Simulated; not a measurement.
# LaAlSi: lattice vibrations and screening, part 2 of 2

Aim: for LaAlSi, find the equilibrium cell, relax to small forces and stress, compute its response and get the zone-centre modes.

DFT PBE, scalar-relativistic, plane waves, PAW.

## Step 4: A stricter relaxation, with the smearing for a metal

Response functions are second derivatives at a minimum, so forces and stress are first brought close to zero on the mesh and occupations that the response runs use.

File input.yaml:

```yaml
crystal:
  lattice:
    - [-2.1629737974, 2.1629737974, 7.3441064706]
    - [2.1629737974, -2.1629737974, 7.3441064706]
    - [2.1629737974, 2.1629737974, -7.3441064706]
  atoms:
    - { symbol: La, position: [0.3750729221, 0.8750729221, 0.5] }
    - { symbol: La, position: [0.6250729221, 0.6250729221, 0.0] }
    - { symbol: Al, position: [0.2083827199, 0.2083827199, 0.0] }
    - { symbol: Al, position: [0.9583827199, 0.4583827199, 0.5] }
    - { symbol: Si, position: [0.791543358, 0.291543358, 0.5] }
    - { symbol: Si, position: [0.041543358, 0.041543358, 0.0] }
basis:
  ecutwfc: 420
kpoints:
  mp_grid: { grid: [6, 6, 6] }
hamiltonian:
  xc: pbe
scf:
  occupations: { method: fermi_dirac, width: 0.15 }
output:
  forces: true
  stress: true
  eigenvalues: true
relax:
  adjacent_minimum: "off"
  f_tol: 0.001
  max_steps: 60
  cell: { stress_tol: 0.01 }
```

Run with:

```sh
$ dft run input.yaml --threads 1 --pin off --max-ram 2560MiB --backend cpu --events-out ev --progress --plain --runs-dir out
```

The program printed:

```text
Warning: RAYON_NUM_THREADS=1 ignored (pool sized by the plan → 1); use --threads N
basis.fft_grid_basis auto: the FFT boxes are laid along the combinations [[1, 0, 1], [0, 1, 1], [0, 0, 1]] of the cell's own vectors, 4.326, 4.326 and 7.956 Å long. The dense box has 30×30×54 points. Along the cell's own vectors, as sized, it would have 54×54×54, 3.24 times as many. Of the 8 symmetry operations that the crystal satisfies within crystal.symmetry.tolerance (time reversal apart; of a slab, those that keep its plane) the dense box along the cell's own vectors carries 8, and the one as laid loses 6 of those. basis.fft_grid_basis: typed keeps the cell's own vectors: state it where this run's energies or levels are differenced outside the engine with another run's, or held beside a run that keeps those vectors.
band count auto-derived: 25 (N_el = 36.0; filled up to band 18; 24 by the electrons, moments and atoms)
Engine: dft, x86_64-unknown-linux-gnu
Pseudopotentials: kind: paw
Pseudopotential: La, paw, valence charge 11, recommended cutoff 420 eV (normal), La.paw
Pseudopotential: Al, paw, valence charge 3, recommended cutoff 420 eV (normal), Al.paw
Pseudopotential: Si, paw, valence charge 4, recommended cutoff 420 eV (normal), Si.paw
Functional definition: PBE
  parameter kappa = 0.804
  parameter beta = 0.06672455060314922
  exchange = pbe_x(kappa = kappa, mu = beta*pi^2/3)
  correlation = pbe_c(beta = beta)
Crystal: 6 atoms, lattice volume = 137.436 Å³
Basis set: ecut = 420 eV, 2697 PW (Γ), FFT grids on a1+a3, a2+a3, a3, exchange–correlation on 60×60×108 points (8 copies of the dense FFT grid, shifted against one another)
Bands: 25, of which v1, the nominal top of the filled ones, is band 18 counted from 1 (17 counted from 0)
Symmetry: 8 space group operations
Space group: I41md (ITA 109), of the structure as read, at distance tolerance 5.2e-5 Å
k-points: 30 of 216 (time reversal used)
Non-local potential: La, projectors of the file, l = 0: 3, l = 1: 2, l = 2: 2, l = 3: 3
Non-local potential: Al, projectors of the file, l = 0: 2, l = 1: 2, l = 2: 1
Non-local potential: Si, projectors of the file, l = 0: 2, l = 1: 2, l = 2: 2
PAW form: soft (Blöchl's): semilocal exchange-correlation on the pseudo side does not see the compensation charge
PAW one-centre angular grid: La, 590 points (default); XC on 64 Gauss nodes
PAW one-centre angular grid: Al, 110 points (default); XC on 64 Gauss nodes
PAW one-centre angular grid: Si, 110 points (default); XC on 64 Gauss nodes
Initial density: superposition of atomic densities (neutral atoms: chi_scale 0, normalization atom), corrected by the library's trained network
Initial wavefunctions: pseudopotential atomic-orbital guess
Functional: x = pbe(κ = 0.804, μ = 0.2195149727645171), c = pbe(β = 0.06672455060314922)
SCF iter   1: F=—  HF=-14850.950630 eV  |F-HF|=—  |Δ(HF+E_count)|=         —  Δρ=1.90e-3  dr2=6.10e-3  ethr=1.77e-3  ⟨swp⟩=6.0  Hψ=3795  notcnv=0
preconditioner: auto → Kerker (q_TF=auto, 2.182 Å⁻¹)  [metal: Δε(μ)=0.019 eV  Ē_g=9.873 eV  σ=0.150 eV  W_gap=0.03  n_scr=24 (ndim 8)  ℏωp=17.9 eV  f_vac=0.000  D(μ)=1.85/eV (n_scr^D=10)]
SCF iter   2: F=—  HF=-14850.948076 eV  |F-HF|=—  |Δ(HF+E_count)|=   2.55e-3  Δρ=1.11e-3  dr2=1.94e-3  ethr=1.70e-5  ⟨swp⟩=2.2  Hψ=1545  notcnv=0
SCF iter   3: F=—  HF=-14850.947997 eV  |F-HF|=—  |Δ(HF+E_count)|=   7.84e-5  Δρ=2.33e-4  dr2=1.35e-4  ethr=5.38e-6  ⟨swp⟩=2.8  Hψ=1368  notcnv=0
SCF iter   4: F=—  HF=-14850.947980 eV  |F-HF|=—  |Δ(HF+E_count)|=   1.76e-5  Δρ=9.92e-5  dr2=1.99e-5  ethr=3.75e-7  ⟨swp⟩=2.4  Hψ=1143  notcnv=0
SCF iter   5: F=—  HF=-14850.947944 eV  |F-HF|=—  |Δ(HF+E_count)|=   3.59e-5  Δρ=1.54e-5  dr2=2.84e-7  ethr=5.51e-8  ⟨swp⟩=2.2  Hψ=1195  notcnv=0
SCF iter   6: F=-14850.947944 eV  HF=-14850.947944 eV  |F-HF|=1.82e-9  |Δ(HF+E_count)|=   7.02e-8  Δρ=3.00e-6  dr2=1.07e-8  ethr=2.78e-10  ⟨swp⟩=9.6  Hψ=3671  notcnv=0
SCF 1 converged in 6 iterations: F = -14850.947944 eV  dr2 = 1.07e-8
relax step   1: F+E_penalty+E_count = -14850.94794374 eV  Δ(F+E_penalty+E_count) = +0.000e0 eV  max|allowed force component| = 1.831e-2 eV/Å  Δτ_max = 0.0000 Å  P = +0.192 GPa  Ω = 137.436 Å³  (6 SCF iters, dr2 threshold 1.00e-7 eV, accepted)
Crystal: 6 atoms, lattice volume = 137.880 Å³
Basis set: ecut = 420 eV, 2713 PW (Γ), FFT grids on a1+a3, a2+a3, a3, exchange–correlation on 60×60×108 points (8 copies of the dense FFT grid, shifted against one another)
Initial density: handed on by an earlier stage of this run
Initial wavefunctions: those handed on with the density
iter 1 solved again at ethr=1.21e-7 eV; its pass at ethr=3.10e-3 eV (dr2=4.35e-5 eV) is discarded
SCF iter   1: F=—  HF=-14850.948172 eV  |F-HF|=—  |Δ(HF+E_count)|=         —  Δρ=1.66e-4  dr2=5.42e-5  ethr=1.21e-7  ⟨swp⟩=4.5  Hψ=5681  notcnv=0
preconditioner: auto → Kerker (q_TF=auto, 2.181 Å⁻¹)  [metal: Δε(μ)=0.032 eV  Ē_g=9.867 eV  σ=0.150 eV  W_gap=0.05  n_scr=24 (ndim 8)  ℏωp=17.9 eV  f_vac=0.000  D(μ)=1.88/eV (n_scr^D=10)]
SCF iter   2: F=—  HF=-14850.948124 eV  |F-HF|=—  |Δ(HF+E_count)|=   4.81e-5  Δρ=9.60e-5  dr2=1.97e-5  ethr=1.21e-7  ⟨swp⟩=1.4  Hψ=895  notcnv=0
SCF iter   3: F=—  HF=-14850.948117 eV  |F-HF|=—  |Δ(HF+E_count)|=   7.22e-6  Δρ=1.30e-5  dr2=3.46e-7  ethr=5.47e-8  ⟨swp⟩=2.0  Hψ=1034  notcnv=0
SCF iter   4: F=-14850.948117 eV  HF=-14850.948117 eV  |F-HF|=7.39e-10  |Δ(HF+E_count)|=   1.01e-7  Δρ=3.03e-6  dr2=1.28e-8  ethr=2.82e-10  ⟨swp⟩=7.1  Hψ=3730  notcnv=0
SCF 2 converged in 4 iterations: F = -14850.948117 eV  dr2 = 1.28e-8
relax step   2: F+E_penalty+E_count = -14850.94811700 eV  Δ(F+E_penalty+E_count) = -1.733e-4 eV  max|allowed force component| = 5.248e-3 eV/Å  Δτ_max = 0.0021 Å  P = -0.050 GPa  Ω = 137.880 Å³  energy of the carried Pulay correction = -6.383e-5 eV  (4 SCF iters, dr2 threshold 1.01e-7 eV, accepted)
Crystal: 6 atoms, lattice volume = 137.792 Å³
iter 1 solved again at ethr=5.34e-9 eV; its pass at ethr=3.10e-3 eV (dr2=1.92e-6 eV) is discarded
SCF iter   1: F=—  HF=-14850.948183 eV  |F-HF|=—  |Δ(HF+E_count)|=         —  Δρ=3.79e-5  dr2=2.37e-6  ethr=5.34e-9  ⟨swp⟩=4.2  Hψ=5694  notcnv=0
preconditioner: auto → Kerker (q_TF=auto, 2.181 Å⁻¹)  [metal: Δε(μ)=0.031 eV  Ē_g=9.869 eV  σ=0.150 eV  W_gap=0.05  n_scr=24 (ndim 8)  ℏωp=17.9 eV  f_vac=0.000  D(μ)=1.87/eV (n_scr^D=10)]
SCF iter   2: F=—  HF=-14850.948148 eV  |F-HF|=—  |Δ(HF+E_count)|=   3.47e-5  Δρ=2.14e-5  dr2=8.47e-7  ethr=5.34e-9  ⟨swp⟩=2.3  Hψ=1132  notcnv=0
SCF iter   3: F=—  HF=-14850.948148 eV  |F-HF|=—  |Δ(HF+E_count)|=   3.05e-7  Δρ=2.52e-6  dr2=1.46e-8  ethr=2.35e-9  ⟨swp⟩=2.1  Hψ=1090  notcnv=0
SCF iter   4: F=-14850.948148 eV  HF=-14850.948148 eV  |F-HF|=8.19e-11  |Δ(HF+E_count)|=   3.80e-9  Δρ=5.49e-7  dr2=3.00e-10  ethr=1.98e-11  ⟨swp⟩=5.6  Hψ=3106  notcnv=0
SCF 3 converged in 4 iterations: F = -14850.948148 eV  dr2 = 3.00e-10
relax step   3: F+E_penalty+E_count = -14850.94814799 eV  Δ(F+E_penalty+E_count) = -3.098e-5 eV  max|allowed force component| = 2.388e-3 eV/Å  Δτ_max = 0.0006 Å  P = -0.002 GPa  Ω = 137.792 Å³  energy of the carried Pulay correction = -5.115e-5 eV  (4 SCF iters, dr2 threshold 7.13e-9 eV, accepted)
Crystal: 6 atoms, lattice volume = 137.786 Å³
iter 1 solved again at ethr=4.57e-10 eV; its pass at ethr=3.10e-3 eV (dr2=1.65e-7 eV) is discarded
SCF iter   1: F=—  HF=-14850.948184 eV  |F-HF|=—  |Δ(HF+E_count)|=         —  Δρ=9.42e-6  dr2=2.31e-7  ethr=4.57e-10  ⟨swp⟩=3.6  Hψ=5930  notcnv=0
SCF iter   2: F=—  HF=-14850.948150 eV  |F-HF|=—  |Δ(HF+E_count)|=   3.41e-5  Δρ=5.49e-6  dr2=7.66e-8  ethr=4.57e-10  ⟨swp⟩=2.0  Hψ=999  notcnv=0
SCF iter   3: F=—  HF=-14850.948150 eV  |F-HF|=—  |Δ(HF+E_count)|=   2.53e-8  Δρ=7.74e-7  dr2=7.06e-10  ethr=2.13e-10  ⟨swp⟩=2.0  Hψ=1044  notcnv=0
SCF iter   4: F=-14850.948150 eV  HF=-14850.948150 eV  |F-HF|=1.82e-12  |Δ(HF+E_count)|=  1.82e-12  Δρ=3.01e-7  dr2=1.04e-10  ethr=1.00e-12  ⟨swp⟩=4.2  Hψ=2583  notcnv=0
SCF 4 converged in 4 iterations: F = -14850.948150 eV  dr2 = 1.04e-10
relax step   4: F+E_penalty+E_count = -14850.94814962 eV  Δ(F+E_penalty+E_count) = -1.629e-6 eV  max|allowed force component| = 3.017e-4 eV/Å  Δτ_max = 0.0001 Å  P = +0.001 GPa  Ω = 137.786 Å³  energy of the carried Pulay correction = -5.028e-5 eV  (4 SCF iters, dr2 threshold 3.56e-10 eV, accepted)
Initial wavefunctions: pseudopotential atomic-orbital guess (no wavefunctions were taken with the density)
iter 1 solved again at ethr=2.40e-7 eV; its pass at ethr=3.10e-3 eV (dr2=8.63e-5 eV) is discarded
SCF iter   1: F=—  HF=-14850.948241 eV  |F-HF|=—  |Δ(HF+E_count)|=         —  Δρ=2.35e-6  dr2=1.41e-9  ethr=2.40e-7  ⟨swp⟩=5.6  Hψ=6471  notcnv=0
eigensolver tolerance schedule: the retry pair's looser diagonalisation over-reported the residual by 61407.55 of it (diagonalisation noise at an unbounded share of the residual, at the tolerance the schedule requests for it); recorded, not acted on — ethr = c·dr2/N_el stays at c = 1.0e-1
SCF iter   2: F=—  HF=-14850.948209 eV  |F-HF|=—  |Δ(HF+E_count)|=   3.29e-5  Δρ=1.14e-6  dr2=2.63e-10  ethr=3.91e-12  ⟨swp⟩=4.2  Hψ=2285  notcnv=0
SCF iter   3: F=—  HF=-14850.948209 eV  |F-HF|=—  |Δ(HF+E_count)|=   3.32e-9  Δρ=5.94e-7  dr2=8.87e-11  ethr=1.00e-12  ⟨swp⟩=2.0  Hψ=1068  notcnv=0
SCF iter   4: F=—  HF=-14850.948209 eV  |F-HF|=—  |Δ(HF+E_count)|=   1.15e-9  Δρ=4.03e-8  dr2=3.14e-12  ethr=1.00e-12  ⟨swp⟩=2.0  Hψ=1054  notcnv=0
SCF iter   5: F=-14850.948209 eV  HF=-14850.948209 eV  |F-HF|=0.00e0  |Δ(HF+E_count)|=  5.46e-12  Δρ=1.11e-8  dr2=1.47e-13  ethr=1.00e-12  ⟨swp⟩=5.3  Hψ=3063  notcnv=0
SCF 5 converged in 5 iterations: F = -14850.948209 eV  dr2 = 1.47e-13
relax step   5: F+E_penalty+E_count = -14850.94820855 eV  Δ(F+E_penalty+E_count) = -5.894e-5 eV  max|allowed force component| = 3.033e-4 eV/Å  Δτ_max = 0.0000 Å  P = +0.001 GPa  Ω = 137.786 Å³  stress off target by 2.38e-3 GPa  SCF on the basis re-selected at this cell (its energy is not comparable with the rows above)  (5 SCF iters)
basis re-selected at this cell: Δ(F+E_penalty+E_count) = -5.894e-5 eV, ΔP = +0.001 GPa vs the last step (what re-selecting the basis moved, of the pressure what is left beyond the Pulay correction that the steps carried, after the strain that the cell walked since its last selection, with what the two solves' SCF thresholds leave and, on support functions, any second-order correction that the steps lacked; it is no measure of the basis error at this ecutwfc). This SCF's stress stands 2.38e-3 GPa from its target on what of the cell is left free (relax.cell.stress_tol is 1.00e-2 GPa) and its largest allowed force component is 3.03e-4 eV/Å (relax.f_tol is 1.00e-3 eV/Å): within both
SCF converged after 5 iterations
Free energy (F): -14850.948209 eV
Harris-Foulkes:  -14850.948209 eV  (|F-HF|=0.00e0)
Internal energy: -14850.799283 eV  (E = F + TS)
E sigma→0 (E₀):  -14850.873746 eV
Entropy (-TS):   -0.148925 eV (-24.821 meV/atom)
Fermi energy:    9.709666 eV
--- Per-component energies (eV) ---
  E_band       = -50.261038
  E_kinetic    = 510.348907
  E_local      = -725.690879  (includes V_loc(G=0)·N_el)
  E_nonlocal   = 261.891211
  E_hartree    = 244.775147
  E_xc         = -469.229881
  E_vxc        = -447.556166  (∫ρ·V_xc dr)
  E_paw        = -12792.650474  (= ΣΔE_a)
  E_vpaw       = -138.804410  (= ΣTr[D̂ρ^β])
  E_aug_tail   = 0.000007  (compensation charges beyond the density's cutoff)
  E_ewald      = -1880.243320
  E_smearing   = -0.148925  (= −TS)
  E_closure    = 0.000000  (closes the sum)
  Σ components = -14850.948209   (vs F -14850.948209, Δ=0.00e0)
--- Forces (eV/Å), atoms counted from 1 ---
  atom   1  La     0.00000000    -0.00000000    -0.00016466
  atom   2  La     0.00000000    -0.00000000    -0.00016466
  atom   3  Al    -0.00000000     0.00000000    -0.00013948
  atom   4  Al     0.00000000    -0.00000000    -0.00013948
  atom   5  Si     0.00000000    -0.00000000     0.00030282
  atom   6  Si    -0.00000000     0.00000000     0.00030282
  max |Σ_I F_I| component: 2.64e-6 eV/Å
--- Stress (GPa, compression-positive) ---
        0.002382       0.000000       0.000000
        0.000000       0.002382       0.000000
        0.000000       0.000000      -0.001404
  P = ⅓ Tr σ = 0.0011 GPa (0.011 kbar)
--- Band table (eV; the first three rows and the last of 30) ---
  k-point 0: bands = ["-22.7776", "-22.7470", "-6.7932", "-6.4558", "-6.4558", "-6.4369", "-6.4369", "-6.3369", "0.0028", "1.9158", "3.6208", "7.4997", "7.4997", "7.7593", "8.1961", "8.3729", "8.3729", "9.2459", "9.9685", "10.3444", "10.8173", "11.2632", "11.2632", "11.3064", "11.3064"]
  k-point 1: bands = ["-22.7688", "-22.7426", "-6.7370", "-6.5432", "-6.5231", "-6.5204", "-6.4961", "-6.3332", "0.4689", "1.9662", "3.8665", "6.3495", "6.4992", "7.2786", "7.9551", "8.4056", "9.5043", "9.5719", "9.9897", "10.0718", "10.3326", "10.9051", "11.3528", "11.5362", "11.6424"]
  k-point 2: bands = ["-22.7501", "-22.7353", "-6.6785", "-6.6717", "-6.6494", "-6.6234", "-6.5432", "-6.3623", "1.2105", "1.9092", "3.7312", "5.4973", "6.3873", "6.6132", "7.3389", "8.1612", "8.8594", "8.9846", "10.2455", "10.7700", "11.0627", "11.5846", "11.6466", "11.7443", "11.7824"]
  k-point 29: bands = ["-22.7623", "-22.7623", "-6.5757", "-6.5757", "-6.4912", "-6.4912", "-6.4007", "-6.4007", "0.7258", "0.7258", "5.5076", "5.5076", "7.5110", "7.5110", "8.3095", "8.3095", "8.3158", "8.3158", "10.8014", "10.8014", "11.1022", "11.1022", "11.6292", "11.6292", "11.6855"]
--- Relaxed structure (4 steps of the walk, 4 accepted, 1 SCFs on fresh bases) ---
  F+E_penalty+E_count = -14850.94820855 eV   max|allowed force component| = 3.033e-4 eV/Å   (the final SCF, on the basis selected at the relaxed cell)
  cell:  # Å, volume = 137.7856 Å³
    - [-2.1653852842094823, 2.1653852842094823, 7.3463813599848455]
    - [2.1653852842094823, -2.1653852842094823, 7.3463813599848455]
    - [2.1653852842094823, 2.1653852842094823, -7.3463813599848455]
  atoms:
    - { symbol: La, position: [0.37518094213507086, 0.8751809421350708, 0.49999999999999994] }
    - { symbol: La, position: [0.6251809421350709, 0.6251809421350709, 1.980272488783985e-34] }
    - { symbol: Al, position: [0.20840306671177178, 0.20840306671177178, -2.870686742453771e-34] }
    - { symbol: Al, position: [0.958403066711772, 0.4584030667117718, 0.5000000000000001] }
    - { symbol: Si, position: [0.791414991153157, 0.2914149911531571, 0.49999999999999994] }
    - { symbol: Si, position: [0.04141499115315725, 0.04141499115315725, 5.558418256766483e-34] }
```

It took 60 s on 1 thread of Intel Xeon at 2.70GHz, shared host; peak memory 0.44 GiB.

Step by step:

| step | energy from step 1 (eV/cell) | largest force component (eV/Å) | pressure (GPa) | volume (Å³) |
| --- | --- | --- | --- | --- |
| 1 | 0.0000 | 0.0183 | 0.19 | 137.44 |
| 2 | -0.0002 | 0.0052 | -0.05 | 137.88 |
| 3 | -0.0002 | 0.0024 | 0.00 | 137.79 |
| 4 | -0.0002 | 0.0003 | 0.00 | 137.79 |
| 5 | -0.0003 | 0.0003 | 0.00 | 137.79 |

Step 1 is the start. Step 5 repeats the geometry before it on a plane-wave basis chosen anew for that cell, so its energy need not be comparable with the rows above.

Lengths and angles in the start's conventional setting:

|  | before | after | change |
| --- | --- | --- | --- |
| a (Å) | 4.326 | 4.331 | +0.1 % |
| b (Å) | 4.326 | 4.331 | +0.1 % |
| c (Å) | 14.688 | 14.693 | 0.0 % |
| volume (Å³/atom) | 22.91 | 22.96 | +0.3 % |
| shortest distance (Å) | 2.451 | 2.454 | +0.1 % |
| space group (0.01 Å) | I4_1md | I4_1md | same |

The run keeps the 8 symmetry operations of the start, so it could not have lowered the symmetry.

## Step 5: Zone-centre modes

File input.yaml:

```yaml
crystal:
  lattice:
    - [-2.1653852842, 2.1653852842, 7.34638136]
    - [2.1653852842, -2.1653852842, 7.34638136]
    - [2.1653852842, 2.1653852842, -7.34638136]
  atoms:
    - { symbol: La, position: [0.3751809421, 0.8751809421, 0.5] }
    - { symbol: La, position: [0.6251809421, 0.6251809421, 0.0] }
    - { symbol: Al, position: [0.2084030667, 0.2084030667, 0.0] }
    - { symbol: Al, position: [0.9584030667, 0.4584030667, 0.5] }
    - { symbol: Si, position: [0.7914149912, 0.2914149912, 0.5] }
    - { symbol: Si, position: [0.0414149912, 0.0414149912, 0.0] }
basis:
  ecutwfc: 420
kpoints:
  mp_grid: { grid: [6, 6, 6] }
hamiltonian:
  xc: pbe
scf:
  occupations: { method: fermi_dirac, width: 0.15 }
output:
  eigenvalues: true
phonons:
  method: dfpt
  eigenvectors: true
```

Run with:

```sh
$ dft run input.yaml --threads 1 --pin off --max-ram 2560MiB --backend cpu --events-out ev --progress --plain --runs-dir out
```

The program printed, shortened:

```text
Warning: RAYON_NUM_THREADS=1 ignored (pool sized by the plan → 1); use --threads N
band count auto-derived: 25 (N_el = 36.0; filled up to band 18; 24 by the electrons, moments and atoms)
zone centre: on kpoints.mp_grid the ground state, and the responses unless they are solved on pairs of k-points, stand on 46 of the mesh's 216 k-points, reduced under 4 symmetry operations, with k and −k counted as one. Each operation leaves every solved displacement unchanged or reverses it
[...]
[... 5 set-up lines as earlier in the session ...]
[...]
Crystal: 6 atoms, lattice volume = 137.786 Å³
[...]
SCF iter   9: F=-14850.948210 eV  HF=-14850.948210 eV  |F-HF|=5.46e-12  |Δ(HF+E_count)|=  1.46e-11  Δρ=2.51e-8  dr2=1.62e-12  ethr=1.00e-12  ⟨swp⟩=6.0  Hψ=6158  notcnv=0
[...]
SCF converged after 9 iterations
Free energy (F): -14850.948210 eV
[...]
E sigma→0 (E₀):  -14850.873739 eV
Entropy (-TS):   -0.148942 eV (-24.824 meV/atom)
Fermi energy:    9.709664 eV
[...]
--- Band table (eV; the first three rows and the last of 46) ---
[...]
--- Phonons (Γ-DFPT): 9 representative perturbations + reference, on 46 of 216 k-points (Σ response iterations 27) ---
  k mesh reduced under 4 symmetry operations, with k and −k counted as one. Each operation leaves every solved displacement unchanged or reverses it
  ASR residual: 7.020e-5 → 0.000e0 eV/Å²; symmetrization residual: 1.368e-6 eV/Å²
  ASR residual per site (eV/Å²): 7.02e-5 7.02e-5 1.13e-5 1.13e-5 1.07e-5 1.07e-5
  Γ frequencies (cm⁻¹): 0.00 0.00 0.00 106.40 106.40 113.16 139.27 139.27 163.28 163.28 184.02 192.93 192.93 283.57 365.50 388.98 388.98 409.12
  non-analytic LO–TO correction: not included (Born effective charges unavailable; polar crystals: no LO–TO splitting at Γ)
```

Run time: 6 min. Hardware: 1 thread of Intel Xeon at 2.70GHz, shared host; peak memory 1.3 GiB.

Optical levels at the zone centre, without the three acoustic modes (i: imaginary):

```csv
cm⁻¹,modes
106,2
113,1
139,2
163,2
184,1
193,2
284,1
366,1
389,2
409,1
```

Displacements in the lowest optical mode (106 cm⁻¹), eigenvector over the root of the mass, scaled so that the longest move is 1. It is one member of a degenerate level, so its direction within the level is arbitrary.

```csv
atom,x,y,z
La1,0.88,-0.03,0.00
La2,-0.98,0.02,0.00
Al3,-1.00,0.01,0.00
Al4,0.51,-0.03,0.00
Si5,0.65,0.01,0.00
Si6,0.32,0.02,0.00
```

Displacements in the highest mode (409 cm⁻¹), eigenvector over the root of the mass, scaled so that the longest move is 1.

```csv
atom,x,y,z
La1,0.00,0.00,0.01
La2,0.00,0.00,0.01
Al3,0.00,0.00,-1.00
Al4,0.00,0.00,-1.00
Si5,0.00,0.00,0.93
Si6,0.00,0.00,0.93
```

## Step 6: Results

What follows sums up all 2 parts.

| quantity | value |
| --- | --- |
| relaxed cell (conventional) | a = 4.331 Å, b = 4.331 Å, c = 14.693 Å, α = 90.00°, β = 90.00°, γ = 90.00° |
| space group (0.01 Å) | I4_1md (No. 109) |
| volume | 22.96 Å³/atom |
| optical modes at Γ | 106 to 409 cm⁻¹ |

**Reading.** Relaxation left the volume within 0.5 % of the start. No zone-centre mode is imaginary. That tests stability at Γ alone. Spin-orbit coupling is left out, which matters for the bands of La. In a metal such response values depend on mesh and smearing, which were not converged here.
